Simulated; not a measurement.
# YN (singlet): density functionals in def2-TZVPP

Aim: run YN (singlet) with a set of functionals in one basis and compare levels, spin and time.

The runs use an electronic-structure code, Gaussian basis; def2-TZVPP, all electrons in the functionals, frozen cores in the correlation of double hybrids and RPA.

The runs, in order: PBE, r2SCAN, PBE0, B3LYP, wB97X-V, wB97M-V, B2PLYP, PBE-QIDH, RKS PBE0, RPA-PBE.

4 further runs of the same task are left out: 1 for a known fault of the program, 3 that didn't finish.

## 1. What is computed

The geometry is a PBE0/def2-TZVP stationary point (not a proven minimum). No spin-orbit coupling is included. Elements past krypton take def2 core potentials.

2 atoms, charge 0, spin multiplicity 1.

Atoms are counted from 1 here; the program's logs count them from 0.

Bond lengths: Y1–N2 1.773 Å.

No dispersion term is added; wB97X-V, wB97M-V hold VV10 nonlocal correlation. B3LYP takes the VWN-RPA correlation.

## 2. PBE (unrestricted)

in.yaml reads:

```yaml
crystal:
  periodic: [false, false, false]
  atoms:
    - {symbol: Y, position_ang: [0.000000, 0.000000, 0.000000]}
    - {symbol: N, position_ang: [0.000000, 0.000000, 1.773000]}
basis:
  gaussian: {orbitals: def2-TZVPP}
magnetization: {spin_polarized: true, initial_magnetization: 0}
hamiltonian: {xc: {name: PBE}}
output: {orbitals: {seedname: orbitals}}
```

On the command line:

```
$ dft run in.yaml --threads 1 --pin off --events-out ev --progress --plain --max-ram 2393MiB
```

What it wrote:

```text
Functional definition: PBE
  name "PBE"
  cite "Perdew, Burke & Ernzerhof, Phys. Rev. Lett. 77, 3865 (1996) doi:10.1103/PhysRevLett.77.3865"
  parent pbe
  parameter kappa = 0.804
  parameter beta = 0.06672455060314922
  exchange = pbe_x(kappa = kappa, mu = beta*pi^2/3)
  correlation = pbe_c(beta = beta)
504 factors; their error is unknown
mean field evaluation 1: about -2499.0059 eV, gradient 8.2e1 eV
mean field evaluation 2: about -2229.5241 eV, gradient 1.3e2 eV
mean field evaluation 4: about -2493.4823 eV, gradient 9.0e1 eV
mean field evaluation 8: about -2520.3703 eV, gradient 4.5e1 eV
mean field evaluation 16: about -2528.7809 eV, gradient 9.1e-6 eV
mean field evaluation 32: about -2528.7814 eV, gradient 3.0e-5 eV
mean field evaluation 64: about -2528.7813 eV, gradient 3.3e-2 eV
mean field evaluation 96: about -2527.7434 eV, gradient 1.7e0 eV
mean field evaluation 128: about -2527.2182 eV, gradient 1.2e1 eV
mean field evaluation 160: about -2528.7057 eV, gradient 1.7e0 eV
mean field -2528.78139207 eV, -92.9310020890 hartree, gradient 9.5e-6 eV, S^2 0.041882; 13 other end points of the search recorded, 0 dependent functions left out
reference -2528.78143210 eV, -92.9310035600 hartree; 9, 9 occupied and 78, 78 virtual orbitals, 504 factors
Total energy: -2528.78143210 eV, -92.9310035600 hartree
```

Run time: 54 s. Hardware: 1 thread of AMD EPYC, shared host.

From the report: ⟨S²⟩ of the determinant 0.042 (pure singlet: 0.00).

## 3. r2SCAN (unrestricted)

Changes to in.yaml since step 2:

```diff
@@ -8,3 +8,2 @@
 magnetization: {spin_polarized: true, initial_magnetization: 0}
-hamiltonian: {xc: {name: PBE}}
-output: {orbitals: {seedname: orbitals}}
+hamiltonian: {xc: {name: r2SCAN}}
```

Same command.

What it wrote, shortened:

```text
Functional definition: r2SCAN
  name "r2SCAN"
  cite "Furness, Kaplan, Ning, Perdew & Sun, J. Phys. Chem. Lett. 11, 8208 (2020) doi:10.1021/acs.jpclett.0c02405"
  cite "Furness, Kaplan, Ning, Perdew & Sun, J. Phys. Chem. Lett. 11, 9248 (2020) doi:10.1021/acs.jpclett.0c03077"
  parent r2scan
[...]
504 factors; their error is unknown
[...]
mean field -2529.69749846 eV, -92.9646683780 hartree, gradient 2.5e-5 eV, S^2 0.190693; 12 other end points of the search recorded, 0 dependent functions left out
reference -2529.69753403 eV, -92.9646696852 hartree; 9, 9 occupied and 78, 78 virtual orbitals, 504 factors
Total energy: -2529.69753403 eV, -92.9646696852 hartree
```

It took 72 s on 1 thread of AMD EPYC, shared host.

From the report: ⟨S²⟩ of the determinant 0.191 (pure singlet: 0.00).

## 4. PBE0 (unrestricted)

Changes to in.yaml since step 3:

```diff
@@ -8,2 +8,3 @@
 magnetization: {spin_polarized: true, initial_magnetization: 0}
-hamiltonian: {xc: {name: r2SCAN}}
+hamiltonian: {xc: {name: PBE0}}
+output: {orbitals: {seedname: orbitals}}
```

Launched as before.

What it wrote:

```text
Functional definition: PBE0
  name "PBE0"
  cite "Adamo & Barone, J. Chem. Phys. 110, 6158 (1999) doi:10.1063/1.478522"
  cite "Perdew, Burke & Ernzerhof, Phys. Rev. Lett. 77, 3865 (1996) doi:10.1103/PhysRevLett.77.3865"
  parent pbe
  parameter a = 0.25
  parameter kappa = 0.804
  parameter beta = 0.06672455060314922
  exchange = (1 - a)*pbe_x(kappa = kappa, mu = beta*pi^2/3) + a*exact_x
  correlation = pbe_c(beta = beta)
522 factors; their error is unknown
mean field evaluation 1: about -2502.4107 eV, gradient 7.5e1 eV
mean field evaluation 2: about -2265.4998 eV, gradient 1.4e2 eV
mean field evaluation 4: about -2526.8886 eV, gradient 1.5e1 eV
mean field evaluation 8: about -2527.8908 eV, gradient 2.1e-1 eV
mean field evaluation 16: about -2527.9139 eV, gradient 4.2e-5 eV
mean field evaluation 32: about -2527.9144 eV, gradient 2.4e-5 eV
mean field -2527.91436089 eV, -92.8991392809 hartree, gradient 6.4e-6 eV, S^2 0.049802; 7 other end points of the search recorded, 0 dependent functions left out
reference -2527.91439250 eV, -92.8991404423 hartree; 9, 9 occupied and 78, 78 virtual orbitals, 522 factors
Total energy: -2527.91439250 eV, -92.8991404423 hartree
```

Wall time 27 s (1 thread of AMD EPYC, shared host).

From the report: ⟨S²⟩ of the determinant 0.050 (pure singlet: 0.00).

The fields below are evaluated on a grid from the run's orbitals.

Frontier orbitals at PBE0/def2-TZVPP (alpha spin), with the share of their density that lies nearest to each atom:

| orbital | energy (eV) | lies on |
| --- | --- | --- |
| HOMO-1 | -5.13 | N2 81 %; Y1 19 % |
| HOMO | -4.56 | N2 70 %; Y1 30 % |
| LUMO | -2.16 | Y1 92 %; N2 8 % |

ELF in a plane through or near 2 of the atoms.

Ten even steps from ' ' (0.00) to '@' (0.88):
```
                                                        
                          ....::::......                
    ......                ::--====----::..              
..::----::..              ::--++++++==--::....          
..--====::..              ::--****++++==--::..          
--++++++--::......::::....::--**######**++----..        
++####**==------++####**--::==##%%%%%%%%##++==::..      
**######++====**%%@@@@@@##====%%@@@@@@@@%%##**--..      
##%%%%##******%%@@%%##%%%%++++%%##**##@@@@%%##==::      
##%%%%##****##@@%%::  ::%%**++##--..--@@@@%%##++::      
##%%%%##****##@@%%::  ..##**++##==::==%%@@%%##++::      
##%%%%##******%%@@##**##%%++++%%##**##@@@@%%##==::      
**######++====**%%@@@@@@##====%%@@@@@@@@%%##**--..      
++####**==------++####**--::==##%%%%%%%%##++==::..      
--++++++--::......::::....::--**######**++----..        
..--====::..              ::--****++++==--::..          
..::----::..              ::--++++++==--::....          
    ......                ::--====----::..              
                          ....::::......                
                                                        
```
The map spans 7.0 Å across and 5.2 Å up, centred on the molecule. Atoms in the plane (x, y in Å): Y1 (-0.9, 0.0), N2 (0.9, 0.0).

log10 of the density (e/Å³) in the same plane.

Ten even steps from '0' (-4.0) to '9' (1.1):
```
1111111100012222222221100000
1222222111122333333322211000
2222333222233344444332221000
2333333333344444444443322110
2333444444444555555443332110
3334445556665556666554432210
3444555677777666776655443221
3445566788888777777765543221
3445566788888878888876543221
3445567888678888999876543321
3445667888678888999876543321
3445566788888878888876543221
3445566788888777777765543221
3444555677777666776655443221
3334445556665556666554432210
2333344444444555555443332110
2333333333344444444443322110
2222333222233344444332221000
1222222111122333333322211000
1111111100012222222221100000
```
The map spans 7.0 Å across and 5.2 Å up, centred on the molecule. Atoms in the plane (x, y in Å): Y1 (-0.9, 0.0), N2 (0.9, 0.0).

On the surface of density 0.002 e/bohr³ the electrostatic potential runs from -3.23 V near N2 to 5.78 V near Y1.

The spin density lies nearest to Y1 59 % (beta excess); N2 41 %.

## 5. B3LYP (unrestricted)

Changes to in.yaml since step 4:

```diff
@@ -8,3 +8,2 @@
 magnetization: {spin_polarized: true, initial_magnetization: 0}
-hamiltonian: {xc: {name: PBE0}}
-output: {orbitals: {seedname: orbitals}}
+hamiltonian: {xc: {name: B3LYP}}
```

Same command.

What it wrote, shortened:

```text
Functional definition: B3LYP
  name "B3LYP"
  cite "Stephens, Devlin, Chabalowski & Frisch, J. Phys. Chem. 98, 11623 (1994) doi:10.1021/j100096a001"
  cite "Becke, Phys. Rev. A 38, 3098 (1988) doi:10.1103/PhysRevA.38.3098"
  cite "Lee, Yang & Parr, Phys. Rev. B 37, 785 (1988) doi:10.1103/PhysRevB.37.785"
  cite "Vosko, Wilk & Nusair, Can. J. Phys. 58, 1200 (1980) doi:10.1139/p80-159"
[...]
522 factors; their error is unknown
[...]
mean field -2530.33555030 eV, -92.9881163505 hartree, gradient 6.7e-6 eV, S^2 0.000000; 6 other end points of the search recorded, 0 dependent functions left out
reference -2530.33573409 eV, -92.9881231048 hartree; 9, 9 occupied and 78, 78 virtual orbitals, 522 factors
Total energy: -2530.33573409 eV, -92.9881231048 hartree
```

It took 28 s on 1 thread of AMD EPYC, shared host.

From the report: ⟨S²⟩ of the determinant 0.000 (pure singlet: 0.00).

## 6. wB97X-V (unrestricted)

Changes to in.yaml since step 5:

```diff
@@ -8,2 +8,2 @@
 magnetization: {spin_polarized: true, initial_magnetization: 0}
-hamiltonian: {xc: {name: B3LYP}}
+hamiltonian: {xc: {name: wB97X-V}}
```

Same command.

What it wrote, shortened:

```text
Functional definition: wB97X-V
  name "wB97X-V"
  cite "Mardirossian & Head-Gordon, Phys. Chem. Chem. Phys. 16, 9904 (2014) doi:10.1039/C3CP54374A"
  cite "Becke, J. Chem. Phys. 107, 8554 (1997) doi:10.1063/1.475007"
  cite "Vydrov & Van Voorhis, J. Chem. Phys. 133, 244103 (2010) doi:10.1063/1.3521275"
[...]
      + integral(e_c_pw_opposite_spin*poly(b97_u_opposite, cos0, cos1)) + vv10(b, c)
522 factors; their error is unknown
154 factors; integrals over basis functions are off by at most 9.1e-5 eV
[...]
mean field -2528.41875486 eV, -92.9176754174 hartree, gradient 1.2e-5 eV, S^2 0.000000; 5 other end points of the search recorded, 0 dependent functions left out
reference -2528.41875262 eV, -92.9176753351 hartree; 9, 9 occupied and 78, 78 virtual orbitals, 522 factors
Total energy: -2528.41875262 eV, -92.9176753351 hartree
```

It took 57 s on 1 thread of AMD EPYC, shared host; peak memory 0.31 GiB.

From the report: ⟨S²⟩ of the determinant 0.000 (pure singlet: 0.00).

## 7. wB97M-V (unrestricted)

Changes to in.yaml since step 6:

```diff
@@ -8,2 +8,3 @@
 magnetization: {spin_polarized: true, initial_magnetization: 0}
-hamiltonian: {xc: {name: wB97X-V}}
+hamiltonian: {xc: {name: wB97M-V}}
+output: {orbitals: {seedname: orbitals}}
```

Same command.

What it wrote, shortened:

```text
Functional definition: wB97M-V
  name "wB97M-V"
  cite "Mardirossian & Head-Gordon, J. Chem. Phys. 144, 214110 (2016) doi:10.1063/1.4952647"
  cite "Becke, J. Chem. Phys. 107, 8554 (1997) doi:10.1063/1.475007"
  cite "Vydrov & Van Voorhis, J. Chem. Phys. 133, 244103 (2010) doi:10.1063/1.3521275"
  # Of w^i u^j: cxij and so on, Table III.
[...]
  gx(w, u) = 1 - cx + cx01*u + cx10*w
  gss(w, u) = css00 + css04*u^4 + css10*w + css20*w^2 + css43*w^4*u^3
  gos(w, u) = cos00 + cos10*w + (cos20 + cos21*u)*w^2 + (cos60 + cos61*u)*w^6
[...]
      + integral(e_c_pw_mod_opposite_spin*gos(b97_w_opposite, b97_u_opposite)) + vv10(b, c)
504 factors; their error is unknown
154 factors; integrals over basis functions are off by at most 9.1e-5 eV
[...]
mean field -2527.28412637 eV, -92.8759785895 hartree, gradient 1.3e-5 eV, S^2 0.000000; 4 other end points of the search recorded, 0 dependent functions left out
reference -2527.28417964 eV, -92.8759805471 hartree; 9, 9 occupied and 78, 78 virtual orbitals, 504 factors
Total energy: -2527.28417964 eV, -92.8759805471 hartree
```

Wall time 59 s (1 thread of AMD EPYC, shared host); peak memory 0.34 GiB.

From the report: ⟨S²⟩ of the determinant 0.000 (pure singlet: 0.00).

## 8. B2PLYP (unrestricted)

Changes to in.yaml since step 7:

```diff
@@ -8,3 +8,3 @@
 magnetization: {spin_polarized: true, initial_magnetization: 0}
-hamiltonian: {xc: {name: wB97M-V}}
-output: {orbitals: {seedname: orbitals}}
+hamiltonian: {xc: {name: B2PLYP}}
+correlation: {electrons: outside_noble_gas}
```

The command is unchanged.

What it wrote, shortened:

```text
Functional definition: B2PLYP
  name "B2PLYP"
  cite "Grimme, J. Chem. Phys. 124, 034108 (2006) doi:10.1063/1.2148954"
  cite "Becke, Phys. Rev. A 38, 3098 (1988) doi:10.1103/PhysRevA.38.3098"
  cite "Lee, Yang & Parr, Phys. Rev. B 37, 785 (1988) doi:10.1103/PhysRevB.37.785"
[...]
578 factors; integrals over basis functions are off by at most 1.2e-3 eV
[...]
mean field -2522.69196333 eV, -92.7072197103 hartree, gradient 2.9e-6 eV, S^2 1.006844; 11 other end points of the search recorded, 0 dependent functions left out
5 core orbitals not correlated: weight in the atoms' cores, before any rotation towards them, 0.936 or more for the frozen orbitals, at most 0.051 for the correlated occupied ones
reference -2522.69207881 eV, -92.7072239540 hartree; 4, 4 occupied and 78, 78 virtual orbitals, 578 factors
second order -7.97190176 eV of doubles, -0.00000000 eV of singles
Total energy: -2524.84449228 eV, -92.7863236903 hartree
```

Wall time 67 s (1 thread of AMD EPYC, shared host).

From the report: ⟨S²⟩ of the determinant 1.007 (pure singlet: 0.00). The determinant is far from a pure spin state, so its energy mixes those of several spin states (harmless only where they are near-degenerate, as at dissociation).

## 9. PBE-QIDH (unrestricted)

Changes to in.yaml since step 8:

```diff
@@ -8,3 +8,3 @@
 magnetization: {spin_polarized: true, initial_magnetization: 0}
-hamiltonian: {xc: {name: B2PLYP}}
+hamiltonian: {xc: {name: PBE-QIDH}}
 correlation: {electrons: outside_noble_gas}
```

Launched as before.

What it wrote, shortened:

```text
Functional definition: PBE-QIDH
  name "PBE-QIDH"
  cite "Brémond, Sancho-García, Pérez-Jiménez & Adamo, J. Chem. Phys. 141, 031101 (2014) doi:10.1063/1.4890314"
  cite "Perdew, Burke & Ernzerhof, Phys. Rev. Lett. 77, 3865 (1996) doi:10.1103/PhysRevLett.77.3865"
[...]
578 factors; integrals over basis functions are off by at most 1.2e-3 eV
[...]
mean field -2521.56325937 eV, -92.6657406050 hartree, gradient 9.8e-6 eV, S^2 1.015017; 11 other end points of the search recorded, 0 dependent functions left out
5 core orbitals not correlated: weight in the atoms' cores, before any rotation towards them, 0.925 or more for the frozen orbitals, at most 0.060 for the correlated occupied ones
reference -2521.56327179 eV, -92.6657410614 hartree; 4, 4 occupied and 78, 78 virtual orbitals, 578 factors
second order -7.12548282 eV of doubles, -0.00000000 eV of singles
Total energy: -2523.93843273 eV, -92.7530266160 hartree
```

Wall time 60 s (1 thread of AMD EPYC, shared host).

From the report: ⟨S²⟩ of the determinant 1.015 (pure singlet: 0.00). The determinant is far from a pure spin state, so its energy mixes those of several spin states (harmless only where they are near-degenerate, as at dissociation).

## 10. PBE0 (restricted)

in.yaml reads:

```yaml
crystal:
  periodic: [false, false, false]
  atoms:
    - {symbol: Y, position_ang: [0.000000, 0.000000, 0.000000]}
    - {symbol: N, position_ang: [0.000000, 0.000000, 1.773000]}
basis:
  gaussian: {orbitals: def2-TZVPP}
hamiltonian: {xc: {name: PBE0}}
```

Same command.

What it wrote:

```text
Functional definition: PBE0
  name "PBE0"
  cite "Adamo & Barone, J. Chem. Phys. 110, 6158 (1999) doi:10.1063/1.478522"
  cite "Perdew, Burke & Ernzerhof, Phys. Rev. Lett. 77, 3865 (1996) doi:10.1103/PhysRevLett.77.3865"
  parent pbe
  parameter a = 0.25
  parameter kappa = 0.804
  parameter beta = 0.06672455060314922
  exchange = (1 - a)*pbe_x(kappa = kappa, mu = beta*pi^2/3) + a*exact_x
  correlation = pbe_c(beta = beta)
522 factors; their error is unknown
mean field evaluation 1: about -2502.4107 eV, gradient 1.1e2 eV
mean field evaluation 2: about -2265.4998 eV, gradient 2.0e2 eV
mean field evaluation 4: about -2526.8886 eV, gradient 2.2e1 eV
mean field evaluation 8: about -2527.8907 eV, gradient 3.1e-1 eV
mean field evaluation 16: about -2527.9139 eV, gradient 5.0e-5 eV
mean field -2527.91391043 eV, -92.8991227266 hartree, gradient 1.7e-5 eV, S^2 0.000000; 0 other end points of the search recorded, 0 dependent functions left out
reference -2527.91394226 eV, -92.8991238964 hartree; 9, 9 occupied and 78, 78 virtual orbitals, 522 factors
Total energy: -2527.91394226 eV, -92.8991238964 hartree
```

It took 3 s on 1 thread of AMD EPYC, shared host.

## 11. RPA-PBE

Changes to in.yaml since step 10:

```diff
@@ -7,2 +7,4 @@
   gaussian: {orbitals: def2-TZVPP}
-hamiltonian: {xc: {name: PBE0}}
+magnetization: {spin_polarized: true, initial_magnetization: 0}
+hamiltonian: {xc: {name: PBE}}
+correlation: {method: rpa, electrons: outside_noble_gas}
```

Launched as before.

What it wrote, shortened:

```text
Functional definition: PBE
  name "PBE"
  cite "Perdew, Burke & Ernzerhof, Phys. Rev. Lett. 77, 3865 (1996) doi:10.1103/PhysRevLett.77.3865"
  parent pbe
[...]
578 factors; integrals over basis functions are off by at most 1.2e-3 eV
[...]
mean field -2528.78138706 eV, -92.9310019049 hartree, gradient 1.2e-6 eV, S^2 0.041880; 11 other end points of the search recorded, 0 dependent functions left out
5 core orbitals not correlated: weight in the atoms' cores, before any rotation towards them, 0.964 or more for the frozen orbitals, at most 0.028 for the correlated occupied ones
reference -2508.25785083 eV, -92.1767758597 hartree; 4, 4 occupied and 78, 78 virtual orbitals, 578 factors
Total energy: -2520.28884670 eV, -92.6189068032 hartree
```

It took 63 s on 1 thread of AMD EPYC, shared host.

From the report: ⟨S²⟩ of the determinant 0.042 (pure singlet: 0.00).

## 12. Side by side

```
functional  energy (eV)   ⟨S²⟩  time
       PBE   -2528.7814  0.042  54 s
    r2SCAN   -2529.6975  0.191  72 s
      PBE0   -2527.9144  0.050  27 s
     B3LYP   -2530.3357  0.000  28 s
   wB97X-V   -2528.4188  0.000  57 s
   wB97M-V   -2527.2842  0.000  59 s
    B2PLYP   -2524.8445  1.007  67 s
  PBE-QIDH   -2523.9384  1.015  60 s
  RKS PBE0   -2527.9139  0.000   3 s
   RPA-PBE   -2520.2888  0.042  63 s
```

Orbital levels of the runs that wrote orbitals: PBE HOMO -3.51, LUMO -2.98 eV; PBE0 HOMO -4.23, LUMO -2.28 eV; wB97M-V HOMO -6.23, LUMO -1.12 eV.

## 13. Results

| quantity | value |
| --- | --- |
| spread of total energies | 10.0 eV |
| quickest, slowest | RKS PBE0 3 s, r2SCAN 72 s |

Total energies of different functionals can't be ranked; only differences within one functional count.
